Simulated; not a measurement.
# GaH₂+ (singlet): trial inputs and their diagnosis

3 inputs are run for GaH₂+ (singlet) as typed; the log has to tell whether the result can be used and what must change.

Method: the settings change from run to run; program: unnamed code, Gaussian basis.

24 further runs of the same task are left out: 4 for a known fault of the program, 9 that didn't finish, 11 set aside as unsound or not needed.

## 1. The system

The geometry is a PBE0/def2-TZVP stationary point (not a proven minimum) of the parent state, kept for this charge and spin. No spin-orbit coupling is included. The filled d shell of Ga may be among the frozen orbitals whatever the setting's name suggests; the logs give the count.

3 atoms, charge 1, spin multiplicity 1.

Atoms are counted from 1 here; the program's logs count them from 0.

Bond lengths: Ga1–H2 1.768 Å, Ga1–H3 1.768 Å. Angles: H2–Ga1–H3 71.9°.

Coordinates:

```xyz
3

Ga    0.0000    0.0000   -0.0402
H     0.0000    1.0383    1.3910
H     0.0000   -1.0383    1.3910
```

## 2. Attempt 1

Input file in.yaml:

```yaml
crystal:
  periodic: [false, false, false]
  atoms:
    - {symbol: Ga, position_ang: [0.000000, 0.000000, -0.040218]}
    - {symbol: H, position_ang: [0.000000, 1.038252, 1.391008]}
    - {symbol: H, position_ang: [0.000000, -1.038252, 1.391008]}
basis:
  gaussian: {orbitals: def2-mTZVP}
total_charge: 1
correlation: {method: sc_nevpt2, electrons: outside_noble_gas, active_space: {window: {electrons: 2, orbitals: 2}, places: [1, 2]}}
```

Command:

```bash
$ dft run in.yaml --threads 1 --pin off --events-out ev --progress --plain --max-ram 2393MiB
```

What it wrote:

```text
Error: invalid value for `correlation.active_space`: name one of window, places and ras
```

Run time: 0.03 s. Hardware: 1 thread of Intel Xeon 6975P-C, shared host.

Diagnosis: The run was refused. The active space is defined twice. Fix: keep one definition.

## 3. Attempt 2

Input file in.yaml:

```yaml
crystal:
  periodic: [false, false, false]
  atoms:
    - {symbol: Ga, position_ang: [0.000000, 0.000000, -0.040218]}
    - {symbol: H, position_ang: [0.000000, 1.038252, 1.391008]}
    - {symbol: H, position_ang: [0.000000, -1.038252, 1.391008]}
basis:
  gaussian: {orbitals: "6-31G*"}
total_charge: 1
correlation: {method: fic_mrcisd_q, electrons: valence, active_space: {window: {electrons: 2, orbitals: 2}}}
magnetization: {spin_polarized: true, initial_magnetization: 0}
```

The command is unchanged.

What it wrote:

```text
Error: invalid value for `correlation.active_space`: it starts from restricted Hartree–Fock orbitals; set hamiltonian.xc: hf without magnetization.spin_polarized
```

Run time: 0.03 s. Hardware: 1 thread of Intel Xeon 6975P-C, shared host.

**Diagnosis.** The run was refused. An active space is asked on unrestricted orbitals. Fix: drop spin_polarized: true.

## 4. Attempt 3

Input file in.yaml:

```yaml
crystal:
  periodic: [false, false, false]
  atoms:
    - {symbol: Ga, position_ang: [0.000000, 0.000000, -0.021283]}
    - {symbol: H, position_ang: [0.000000, 0.549443, 0.736121]}
    - {symbol: H, position_ang: [0.000000, -0.549443, 0.736121]}
basis:
  gaussian: {orbitals: def2-SVP}
total_charge: 1
magnetization: {spin_polarized: true, initial_magnetization: 0}
correlation: {method: bccd_t, electrons: all}
```

Launched as before.

What it wrote, cut to the lines that bear on the results:

```text
Functional definition: HF
  name "HF"
  cite "Fock, Z. Phys. 61, 126 (1930) doi:10.1007/BF01340294"
  parent pbe
[...]
422 factors; integrals over basis functions are off by at most 8.6e-4 eV
[...]
mean field -52329.41656350 eV, -1923.0705885563 hartree, gradient 2.1e-6 eV, S^2 0.710295; 10 other end points of the search recorded, 0 dependent functions left out
determinant -52329.41656350 eV, -1923.0705885563 hartree, with singles and doubles -52336.29043718 eV, -1923.3231987544 hartree
determinant -52329.30891888 eV, -1923.0666326893 hartree, with singles and doubles -52336.04850257 eV, -1923.3143078215 hartree
determinant -52326.45997124 eV, -1922.9619357945 hartree, with singles and doubles -52333.17428592 eV, -1923.2086823080 hartree
determinant -52329.41656350 eV, -1923.0705885563 hartree, with singles and doubles -52336.29435714 eV, -1923.3233428106 hartree
determinant -52329.30891888 eV, -1923.0666326893 hartree, with singles and doubles -52336.09617884 eV, -1923.3160598924 hartree
reference -52329.41656350 eV, -1923.0705885563 hartree; 16, 16 occupied and 26, 26 virtual orbitals, 422 factors
second order -7.16542038 eV of doubles, -0.00000000 eV of singles
cycle   1  -6.83678024 eV  change    4.1e-2 eV  update   1.1e-2
[...]
cycle  11  -6.82639685 eV  change   -1.1e-5 eV  update   1.9e-5
perturbative correction -0.34008266 eV, -0.0124978071 hartree
WARN: the results are in doubt because among natural orbitals full CI differs from the method by +0.174 eV
Total energy: -52336.58304301 eV, -1923.3339518205 hartree
In doubt: among natural orbitals full CI differs from the method by +0.174 eV
```

Wall time 13 s (1 thread of Intel Xeon 6975P-C, shared host).

Diagnosis: The run converged, which proves nothing about the input. The coordinates are scaled by the bohr-ångström factor. The shortest distance is 0.94 Å, against 1.77 Å in the geometry of step 1. Its energy belongs to another geometry. To mend it, restore the coordinates in ångström.

## 5. Summary

```csv
attempt,level,ended,cause,time
1,"NEVPT2(2,2)/def2-mTZVP",refused,the active space is defined twice,0.03 s
2,"MRCISD+Q(2,2)/6-31G*",refused,an active space is asked on unrestricted orbitals,0.03 s
3,BCCD(T) on UHF/def2-SVP,converged,the coordinates are scaled by the bohr-ångström factor,13 s
```

2 refused, 1 converged. The input that converges on a wrong geometry or spin is the dangerous one: no error points at it, so geometry and ⟨S²⟩ have to be checked.
